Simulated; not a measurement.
TaO3: the effect of functional

TaO3:

```
Ta O
1.0
     3.96034    0.00000    0.00000
     0.00000    3.96034    0.00000
     0.00000    0.00000    3.96034
Ta O
1 3
Direct
  0.50000 0.50000 0.50000
  0.50000 0.00000 0.50000
  0.50000 0.50000 0.00000
  0.00000 0.50000 0.50000
```

The cell comes from a database or a generator and needn't be the stable form of this composition.

Alike in all runs:

| Quantity | Value |
| --- | --- |
| Program | unnamed code |
| Task | band structure |
| Potentials or basis | all-electron LAPW, scalar-relativistic |
| Cutoff | 439 eV (chosen from the basis error) |
| Basis error allowed | 0.002 eV/atom |
| k mesh | 7 × 7 × 7 |
| Occupations | fermi-dirac, width 0.05 eV |
| Spin | no spin polarisation |

Question: One run gave: pressure -9.2 GPa. Which functional did it use?
A. PBEsol
B. LDA
C. r2SCAN

Answer: B.

```csv
functional,pressure (GPa)
PBEsol,-5.4
LDA,-9.2
r2SCAN,-5.4
```

Caveats: an odd number of electrons without spin polarisation forces a metal; a magnetic or distorted state may lie lower.

Wall time of the runs with 4 atoms in the input: LDA band structure, 21 s; PBEsol band structure, 22 s; r2SCAN band structure, 27 s. They ran on 2 threads of Arm Neoverse V2. This isn't a like-for-like benchmark. The hosts were shared with other jobs. The program was a development build.
